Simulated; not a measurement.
# W: rattled cells, part 2 of 2

The task, for W: compute energies and forces of randomly disturbed cells.

DFT PBE, scalar-relativistic, plane waves, PAW. The steps go on from the part before.

## Step 6: At rms move = 0.044 Å

The COD cell was measured well above room temperature, so it is larger than a cold one.

The input, input.yaml:

```yaml
crystal:
  lattice:
    - [-3.2607505536, -3.0429636027, 3.0573474588]
    - [-3.2330648371, 2.9904819782, -3.0821433668]
    - [3.2082689291, -3.0310483582, -3.0979138388]
  atoms:
    - { symbol: W, position: [0.4986830493, 0.5078881507, 0.5001957933] }
    - { symbol: W, position: [0.0034031834, 0.5058043138, 0.5042466891] }
    - { symbol: W, position: [0.5135090883, 0.003931377, 0.4967043685] }
    - { symbol: W, position: [-0.0106702934, -0.0019667101, 0.499986918] }
    - { symbol: W, position: [0.5012115425, 0.4944647154, 0.0005257135] }
    - { symbol: W, position: [-0.0036343201, 0.4972724394, -0.0022133373] }
    - { symbol: W, position: [0.5015803625, -0.0005993059, 0.0005663702] }
    - { symbol: W, position: [-0.0040826125, -0.0067949804, -1.25154e-05] }
basis:
  ecutwfc: 420
kpoints:
  mp_grid: { grid: [10, 10, 10] }
hamiltonian:
  xc: pbe
scf:
  occupations: { method: gaussian, width: 0.15 }
output:
  forces: true
  stress: true
  eigenvalues: true
  write_density: true
  write_potential: true
  elf: true
  volumetric_format: npy
```

Run with:

```bash
$ dft run input.yaml --threads 2 --pin off --max-ram 5120MiB --backend cpu --events-out ev --progress --plain --runs-dir out
```

Standard output:

```text
Warning: RAYON_NUM_THREADS=2 ignored (pool sized by the plan → 2); use --threads N
Engine: dft, x86_64-unknown-linux-gnu
Pseudopotentials: kind: paw
Pseudopotential: W, paw, valence charge 14, recommended cutoff 420 eV (normal), W.paw
Functional definition: PBE
  parameter kappa = 0.804
  parameter beta = 0.06672455060314922
  exchange = pbe_x(kappa = kappa, mu = beta*pi^2/3)
  correlation = pbe_c(beta = beta)
Crystal: 8 atoms, lattice volume = 121.866 Å³
Basis set: ecut = 420 eV, 2349 PW (Γ), exchange–correlation on 80×72×80 points (8 copies of the dense FFT grid, shifted against one another)
Bands: 68, of which v1, the nominal top of the filled ones, is band 56 counted from 1 (55 counted from 0)
Symmetry: 1 space group operations
Space group: P1 (ITA 1), of the structure as read, at distance tolerance 5.0e-5 Å
k-points: 504 of 1000 (time reversal used)
Non-local potential: W, projectors of the file, l = 0: 3, l = 1: 2, l = 2: 2, l = 3: 1
PAW form: soft (Blöchl's): semilocal exchange-correlation on the pseudo side does not see the compensation charge
PAW one-centre angular grid: W, 590 points (default); XC on 64 Gauss nodes
Initial density: superposition of atomic densities (neutral atoms: chi_scale 0, normalization atom), corrected by the library's trained network
Initial wavefunctions: pseudopotential atomic-orbital guess
Functional: x = pbe(κ = 0.804, μ = 0.2195149727645171), c = pbe(β = 0.06672455060314922)
SCF iter   1: F=—  HF=-83077.676398 eV  |F-HF|=—  |Δ(HF+E_count)|=         —  Δρ=2.88e-3  dr2=5.14e-3  ethr=1.77e-3  ⟨swp⟩=4.5  Hψ=124507  notcnv=0
preconditioner: auto → Kerker (q_TF=auto, 2.690 Å⁻¹)  [metal: Δε(μ)=0.001 eV  Ē_g=5.426 eV  σ=0.150 eV  W_gap=0.00  n_scr=42 (ndim 8)  ℏωp=23.3 eV  f_vac=0.000  D(μ)=3.79/eV (n_scr^D=18)]
SCF iter   2: F=—  HF=-83077.675284 eV  |F-HF|=—  |Δ(HF+E_count)|=   1.11e-3  Δρ=1.68e-3  dr2=1.92e-3  ethr=4.59e-6  ⟨swp⟩=2.0  Hψ=66719  notcnv=0
SCF iter   3: F=—  HF=-83077.675149 eV  |F-HF|=—  |Δ(HF+E_count)|=   1.35e-4  Δρ=1.72e-4  dr2=2.50e-5  ethr=1.71e-6  ⟨swp⟩=3.0  Hψ=61668  notcnv=0
SCF iter   4: F=—  HF=-83077.675141 eV  |F-HF|=—  |Δ(HF+E_count)|=   7.68e-6  Δρ=3.25e-5  dr2=1.44e-6  ethr=2.23e-8  ⟨swp⟩=2.7  Hψ=63163  notcnv=0
iter 5 did not close the SCF: its close was put off for the readings that it lacked (scf_convergence_deferred on its scf_iter line)
SCF iter   5: F=-83077.675141 eV  HF=-83077.675141 eV  |F-HF|=1.95e-8  |Δ(HF+E_count)|=   3.15e-7  Δρ=9.31e-6  dr2=6.87e-8  ethr=1.29e-9  ⟨swp⟩=2.0  Hψ=44376  notcnv=0
SCF iter   6: F=-83077.675141 eV  HF=-83077.675141 eV  |F-HF|=3.64e-10  |Δ(HF+E_count)|=   4.15e-9  Δρ=1.28e-6  dr2=1.22e-9  ethr=6.14e-11  ⟨swp⟩=10.5  Hψ=217814  notcnv=0
SCF 1 converged in 6 iterations: F = -83077.675141 eV  dr2 = 1.22e-9
SCF converged after 6 iterations
Free energy (F): -83077.675141 eV
Harris-Foulkes:  -83077.675141 eV  (|F-HF|=3.64e-10)
Internal energy: -83077.632570 eV  (E = F + TS)
E sigma→0 (E₀):  -83077.653856 eV
Entropy (-TS):   -0.042571 eV (-5.321 meV/atom)
Fermi energy:    23.673548 eV
--- Per-component energies (eV) ---
  E_band       = -537.702144
  E_kinetic    = 3621.593729
  E_local      = -4583.668204  (includes V_loc(G=0)·N_el)
  E_nonlocal   = 5.274027
  E_hartree    = 1670.469206
  E_xc         = -2143.058534
  E_vxc        = -1920.313096  (∫ρ·V_xc dr)
  E_paw        = -68501.558867  (= ΣΔE_a)
  E_vpaw       = -1001.525547  (= ΣTr[D̂ρ^β])
  E_aug_tail   = -0.000481  (compensation charges beyond the density's cutoff)
  E_ewald      = -13146.683448
  E_smearing   = -0.042571  (= −TS)
  E_closure    = 0.000000  (closes the sum)
  Σ components = -83077.675141   (vs F -83077.675141, Δ=0.00e0)
--- Forces (eV/Å), atoms counted from 1 ---
  atom   1  W      0.62652076    -0.44567163     0.65197220
  atom   2  W      0.07480886     0.03796467     0.35711952
  atom   3  W      1.22954063     0.99327810    -1.21022653
  atom   4  W     -1.13922877    -1.02989766     0.80750952
  atom   5  W      0.01628820     0.62819456     0.06207873
  atom   6  W     -0.24376126    -0.38219188    -0.21372641
  atom   7  W     -0.08132610     0.48466240    -0.05545565
  atom   8  W     -0.48284209    -0.28633847    -0.39927155
  max |Σ_I F_I| component: 2.27e-7 eV/Å
--- Stress (GPa, compression-positive) ---
        8.226403      -2.584263      -1.460157
       -2.584263      30.854984      -1.956721
       -1.460157      -1.956721      23.960008
  P = ⅓ Tr σ = 21.0138 GPa (210.138 kbar)
--- Band table (eV; the first three rows and the last of 504) ---
  k-point 0: bands = ["-50.3934", "-50.2413", "-50.2384", "-50.2322", "-50.2289", "-50.2208", "-50.2130", "-50.1099", "-15.4354", "-15.4311", "-15.4124", "-15.4047", "-15.3926", "-15.3768", "-15.0784", "-14.9318", "-14.8415", "-14.4890", "-14.4236", "-14.4157", "-14.3759", "-14.3538", "-14.3341", "-13.9923", "-13.9699", "-13.9652", "-13.9485", "-13.9238", "-13.9166", "-13.9147", "-13.8980", "-13.8863", "13.8147", "17.1093", "17.1098", "17.1206", "17.1227", "17.1304", "17.1417", "17.4026", "17.5832", "19.3571", "19.4109", "20.0062", "20.0932", "20.2826", "20.3268", "21.9289", "22.2726", "22.9313", "24.2177", "24.2877", "24.3395", "24.5742", "24.7188", "24.9392", "25.1948", "25.3179", "25.3304", "25.4253", "25.5623", "26.4805", "26.5048", "26.7000", "26.7869", "26.9467", "27.0675", "27.2429"]
  k-point 1: bands = ["-50.3895", "-50.2416", "-50.2386", "-50.2355", "-50.2287", "-50.2210", "-50.2106", "-50.1124", "-15.4161", "-15.4121", "-15.3931", "-15.3906", "-15.3757", "-15.3444", "-15.0642", "-14.9403", "-14.8268", "-14.5038", "-14.4269", "-14.4123", "-14.3895", "-14.3611", "-14.3421", "-14.0154", "-13.9944", "-13.9691", "-13.9571", "-13.9359", "-13.9350", "-13.9276", "-13.9136", "-13.8905", "13.9462", "17.1385", "17.2011", "17.2121", "17.2251", "17.2394", "17.2572", "17.4838", "17.6846", "19.4050", "19.5431", "20.0394", "20.1202", "20.3106", "20.3466", "21.8668", "22.3613", "22.8938", "23.8585", "23.9497", "24.0011", "24.2225", "24.3095", "24.3280", "25.1989", "25.2897", "25.3480", "25.4387", "25.5507", "26.1572", "26.3865", "26.7297", "26.8946", "27.0085", "27.1597", "27.3333"]
  k-point 2: bands = ["-50.3782", "-50.2489", "-50.2401", "-50.2378", "-50.2285", "-50.2213", "-50.2038", "-50.1198", "-15.3674", "-15.3584", "-15.3477", "-15.3390", "-15.3244", "-15.2504", "-15.0236", "-14.9705", "-14.7776", "-14.5462", "-14.4601", "-14.4294", "-14.3918", "-14.3791", "-14.3640", "-14.0924", "-14.0794", "-13.9918", "-13.9810", "-13.9678", "-13.9641", "-13.9578", "-13.9434", "-13.8971", "14.3282", "17.1917", "17.4736", "17.4989", "17.5191", "17.5466", "17.5716", "17.7158", "17.9856", "19.5528", "19.9289", "20.1267", "20.1908", "20.3759", "20.3966", "21.6437", "22.5678", "22.8602", "23.0633", "23.1741", "23.1864", "23.2455", "23.4280", "23.4506", "25.2240", "25.2759", "25.3192", "25.3894", "25.5044", "25.5365", "26.1285", "26.5780", "26.7711", "26.9383", "27.0082", "27.0671"]
  k-point 503: bands = ["-50.2593", "-50.2533", "-50.2461", "-50.2438", "-50.2383", "-50.2232", "-50.2163", "-50.2007", "-14.8691", "-14.7853", "-14.7664", "-14.7602", "-14.7319", "-14.7215", "-14.7116", "-14.6979", "-14.6944", "-14.6719", "-14.6131", "-14.5927", "-14.5374", "-14.5238", "-14.4814", "-14.4653", "-14.4476", "-14.4118", "-14.4013", "-14.3799", "-14.3721", "-14.3633", "-14.3414", "-14.2756", "18.0840", "18.1222", "18.4144", "18.4755", "18.5380", "18.6216", "20.2902", "20.3043", "20.3232", "20.4773", "20.5146", "20.6089", "20.6310", "20.6931", "20.7478", "20.8575", "20.9024", "20.9206", "22.5377", "22.5872", "22.6919", "22.7554", "23.0188", "23.1070", "23.2837", "23.3681", "23.3927", "23.4114", "23.5295", "23.6110", "24.7096", "24.9484", "25.0390", "25.1884", "25.3488", "25.5958"]
```

It took 6.9 min on 2 threads of Intel Xeon at 2.50GHz (Skylake/Cascade Lake), shared host; peak memory 2.6 GiB.

Density in a lattice plane of the grid's cell (edges 5.41 and 5.39 Å, at 0.004 of the third edge), which holds W.

Ten even steps from '0' (0.28 e/Å³) to '9' (5.24 e/Å³):
```
996200002599996300002699
752000001468752100001468
210000000133210000000123
000000000000000000000000
000000000000000000000000
000000000000000000000000
343200000001233210000012
887410000014787520000136
999520000158999731001379
798410001489789620002698
995200001589998410013699
752000001368874100002578
210000000134321000001233
000000000001000000000000
000000000000000000000000
011000000000011000000000
343210000001343210000001
887420000125887520000136
999620000269999620001379
699510001599689520002598
```
Columns run along the first of these edges and rows up along the second, over one cell in 24 and 20 even steps from the bottom left corner. Atoms in the plane (fractional): W at (0.51, 0.50), W at (0.99, 0.50), W at (0.50, 0.00), W at (1.00, 1.00).

ELF in the same plane.

Values, 12 rows by 12 columns:
```
0.65 0.56 0.29 0.32 0.39 0.66 0.64 0.59 0.30 0.34 0.40 0.66
0.41 0.30 0.44 0.32 0.18 0.41 0.44 0.29 0.43 0.32 0.18 0.39
0.34 0.30 0.30 0.36 0.30 0.31 0.33 0.31 0.29 0.35 0.33 0.34
0.47 0.42 0.17 0.30 0.44 0.28 0.37 0.43 0.19 0.28 0.45 0.28
0.60 0.67 0.39 0.30 0.28 0.51 0.68 0.65 0.48 0.33 0.32 0.62
0.04 0.69 0.38 0.32 0.35 0.70 0.06 0.52 0.51 0.40 0.48 0.56
0.66 0.54 0.28 0.32 0.36 0.67 0.57 0.64 0.32 0.35 0.45 0.65
0.39 0.29 0.45 0.33 0.17 0.40 0.48 0.29 0.46 0.31 0.18 0.42
0.36 0.32 0.29 0.36 0.32 0.33 0.37 0.35 0.32 0.35 0.32 0.34
0.47 0.46 0.20 0.31 0.46 0.32 0.45 0.45 0.20 0.31 0.45 0.30
0.59 0.65 0.44 0.32 0.30 0.58 0.61 0.65 0.45 0.34 0.31 0.60
0.02 0.64 0.42 0.35 0.42 0.64 0.02 0.60 0.45 0.38 0.44 0.61
```
Columns run along the first of these edges and rows up along the second, over one cell in 12 and 12 even steps from the bottom left corner. Atoms in the plane (fractional): W at (0.51, 0.50), W at (0.99, 0.50), W at (0.50, 0.00), W at (1.00, 1.00).

Both are smooth fields of the valence electrons: close to the nuclei they are not physical.

Outside the cores ELF peaks at 0.53 between the atoms, 1.7 Å from W.

## Step 7: rms move = 0.575 Å

The input, input.yaml:

```yaml
crystal:
  lattice:
    - [-3.1946, -3.1946, 3.1946]
    - [-3.1946, 3.1946, -3.1946]
    - [3.1946, -3.1946, -3.1946]
  atoms:
    - { symbol: W, position: [0.3733215377, 0.4216669448, 0.3534074615] }
    - { symbol: W, position: [-0.0318152091, 0.5998422927, 0.476866617] }
    - { symbol: W, position: [0.5709885436, -0.0220241061, 0.5526281825] }
    - { symbol: W, position: [0.0558343744, 0.1228932781, 0.6358673006] }
    - { symbol: W, position: [0.4956964698, 0.4327071369, -0.0013247565] }
    - { symbol: W, position: [-0.0084807109, 0.4656334637, 0.0600051354] }
    - { symbol: W, position: [0.573913586, 0.0966550452, 0.012628584] }
    - { symbol: W, position: [-0.0294585915, -0.1173740553, -0.0900785245] }
basis:
  ecutwfc: 420
kpoints:
  mp_grid: { grid: [10, 10, 10] }
hamiltonian:
  xc: pbe
scf:
  occupations: { method: gaussian, width: 0.15 }
output:
  forces: true
  stress: true
  eigenvalues: true
```

Run with:

```bash
$ dft run input.yaml --threads 2 --pin off --max-ram 5120MiB --backend cpu --events-out ev --progress --plain --runs-dir out
```

Standard output:

```text
[... 29 lines left out ...]
SCF 1 converged in 7 iterations: F = -83060.649558 eV  dr2 = 3.00e-8
SCF converged after 7 iterations
Free energy (F): -83060.649558 eV
Harris-Foulkes:  -83060.649558 eV  (|F-HF|=1.18e-8)
Internal energy: -83060.571798 eV  (E = F + TS)
E sigma→0 (E₀):  -83060.610678 eV
Entropy (-TS):   -0.077760 eV (-9.720 meV/atom)
Fermi energy:    21.621312 eV
--- Per-component energies (eV) ---
  E_band       = -741.077571
  E_kinetic    = 3670.427409
  E_local      = -6584.374676  (includes V_loc(G=0)·N_el)
  E_nonlocal   = 35.733080
  E_hartree    = 2540.287466
  E_xc         = -2149.493572
  E_vxc        = -1929.112941  (∫ρ·V_xc dr)
  E_paw        = -68513.703763  (= ΣΔE_a)
  E_vpaw       = -1014.325180  (= ΣTr[D̂ρ^β])
  E_aug_tail   = -0.000477  (compensation charges beyond the density's cutoff)
  E_ewald      = -12059.447266
  E_smearing   = -0.077760  (= −TS)
  E_closure    = 0.000000  (closes the sum)
  Σ components = -83060.649558   (vs F -83060.649558, Δ=0.00e0)
--- Forces (eV/Å), atoms counted from 1 ---
  atom   1  W      4.69568017    -7.18715135    -3.53667988
  atom   2  W      2.25786476    -5.46628189    -3.10825427
  atom   3  W      1.02904482     6.41565367     1.08798294
  atom   4  W     -1.29581719     9.07121720     5.85324120
  atom   5  W    -15.57660960     6.59672221    -9.84264797
  atom   6  W     -8.05525437     3.34616409     3.93722126
  atom   7  W     13.54212228    -9.94239797     8.57086483
  atom   8  W      3.40299675    -2.83391546    -2.96172332
  max |Σ_I F_I| component: 2.76e-5 eV/Å
--- Stress (GPa, compression-positive) ---
       62.242815       3.306960       2.226991
        3.306959      65.100804       3.361487
        2.226991       3.361487      70.519620
  P = ⅓ Tr σ = 65.9544 GPa (659.544 kbar)
--- Band table (eV; the first three rows and the last of 504) ---
  k-point 0: bands = ["-52.3524", "-52.0197", "-51.9760", "-51.9285", "-51.8421", "-51.8327", "-51.6319", "-51.4107", "-18.7640", "-18.3822", "-18.0017", "-17.6820", "-17.3501", "-17.2133", "-16.9525", "-16.9094", "-16.7926", "-16.6191", "-16.2599", "-16.1719", "-16.0857", "-16.0387", "-15.8343", "-15.7071", "-15.6785", "-15.5878", "-15.5029", "-15.3909", "-15.2130", "-15.0098", "-14.7423", "-14.5091", "12.6953", "15.0481", "15.2650", "15.3626", "15.9635", "16.2865", "16.5134", "16.7374", "16.9799", "17.7046", "18.0008", "18.4506", "18.5422", "18.8089", "19.1687", "19.8557", "20.0661", "20.2831", "20.5814", "20.8713", "21.0570", "21.4512", "21.5510", "21.8267", "22.1691", "22.3195", "22.6310", "22.8556", "23.3873", "23.6093", "23.9822", "24.1664", "24.3418", "24.4691", "24.7468", "25.4714"]
  k-point 1: bands = ["-52.3499", "-52.0270", "-51.9737", "-51.9289", "-51.8408", "-51.8313", "-51.6317", "-51.4109", "-18.7649", "-18.3782", "-17.9891", "-17.6763", "-17.3489", "-17.1965", "-16.9673", "-16.9042", "-16.7784", "-16.6289", "-16.2837", "-16.1833", "-16.0965", "-16.0426", "-15.8115", "-15.7112", "-15.6812", "-15.5887", "-15.5077", "-15.3889", "-15.2139", "-15.0150", "-14.7414", "-14.5086", "12.8134", "15.0457", "15.3104", "15.3742", "15.9807", "16.3410", "16.6035", "16.7205", "17.0563", "17.6956", "17.9796", "18.3623", "18.7568", "18.8193", "19.1979", "19.6848", "19.9066", "20.3251", "20.4569", "20.5740", "20.9156", "21.3577", "21.5766", "21.8777", "22.1621", "22.3266", "22.5642", "22.9336", "23.2995", "23.6272", "23.8680", "24.1419", "24.3938", "24.5491", "24.8525", "25.4075"]
  k-point 2: bands = ["-52.3431", "-52.0427", "-51.9729", "-51.9273", "-51.8418", "-51.8239", "-51.6312", "-51.4112", "-18.7674", "-18.3673", "-17.9539", "-17.6619", "-17.3438", "-17.1529", "-16.9958", "-16.8976", "-16.7514", "-16.6496", "-16.3465", "-16.1989", "-16.1228", "-16.0458", "-15.7786", "-15.7204", "-15.6884", "-15.5969", "-15.5163", "-15.3833", "-15.2157", "-15.0259", "-14.7387", "-14.5071", "13.1572", "15.0430", "15.3486", "15.5149", "16.0586", "16.4607", "16.7087", "16.8274", "17.1856", "17.6522", "17.9838", "18.4360", "18.7073", "18.9420", "19.1723", "19.3822", "19.7444", "19.9683", "20.2242", "20.3551", "20.7442", "21.1765", "21.3389", "21.7695", "22.0534", "22.2812", "22.5220", "22.8748", "23.2781", "23.6200", "23.8404", "24.1716", "24.4151", "24.6592", "24.9897", "25.3807"]
  k-point 503: bands = ["-52.2900", "-52.1138", "-52.0084", "-51.9186", "-51.8391", "-51.7920", "-51.6066", "-51.4266", "-18.7082", "-18.2972", "-17.8310", "-17.5111", "-17.2164", "-17.1939", "-17.0098", "-16.9066", "-16.7481", "-16.6784", "-16.4790", "-16.3117", "-16.2129", "-16.0975", "-15.9104", "-15.7517", "-15.6836", "-15.6216", "-15.5405", "-15.4323", "-15.1161", "-14.9959", "-14.7552", "-14.5314", "15.2557", "15.9453", "16.0034", "16.3267", "16.4814", "16.6401", "16.9264", "17.1225", "17.2040", "17.3084", "17.6076", "17.8477", "18.4572", "18.5962", "18.9221", "19.0666", "19.1457", "19.6066", "19.6640", "19.9783", "20.2714", "20.5862", "20.8688", "21.2759", "21.7098", "21.9600", "22.7127", "22.8051", "23.1069", "23.3820", "23.6489", "23.8089", "24.1437", "24.4276", "24.7453", "24.9523"]
```

It took 5.4 min on 2 threads of Intel Xeon at 2.50GHz (Skylake/Cascade Lake), shared host; peak memory 2.7 GiB.

## Step 8: The scan collected

The scan, with free energies counted from the undisturbed cell:

| rms move (Å) | ΔE (meV/atom) | largest force (eV/Å) | shortest distance (Å) | pressure (GPa) |
| --- | --- | --- | --- | --- |
| 0.000 | 0.0 | 0.00 | 2.77 | -3.1 |
| 0.040 | 21.7 | 1.29 | 2.66 | -3.9 |
| 0.044 | 117.9 | 1.99 | 2.58 | 21.0 |
| 0.050 | 35.0 | 1.44 | 2.63 | 8.5 |
| 0.575 | 2246.1 | 19.57 | 2.06 | 66.0 |

## Step 9: Outcome

The summary covers parts 1 to 2.

| quantity | value |
| --- | --- |
| costliest cell | 2246.1 meV/atom at an rms move of 0.575 Å |

In words: The cost runs from 21.7 to 2246.1 meV/atom. Energy over the square of the rms move lies between 6.8 and 60.9 eV/Å² per atom; a harmonic solid under isotropic random moves would keep it roughly constant, while strain and close contacts change it. Spin-orbit coupling is left out for W. Where forces pass 15 eV/Å atoms stand far too close, the PAW spheres overlap strongly and those numbers are rough.
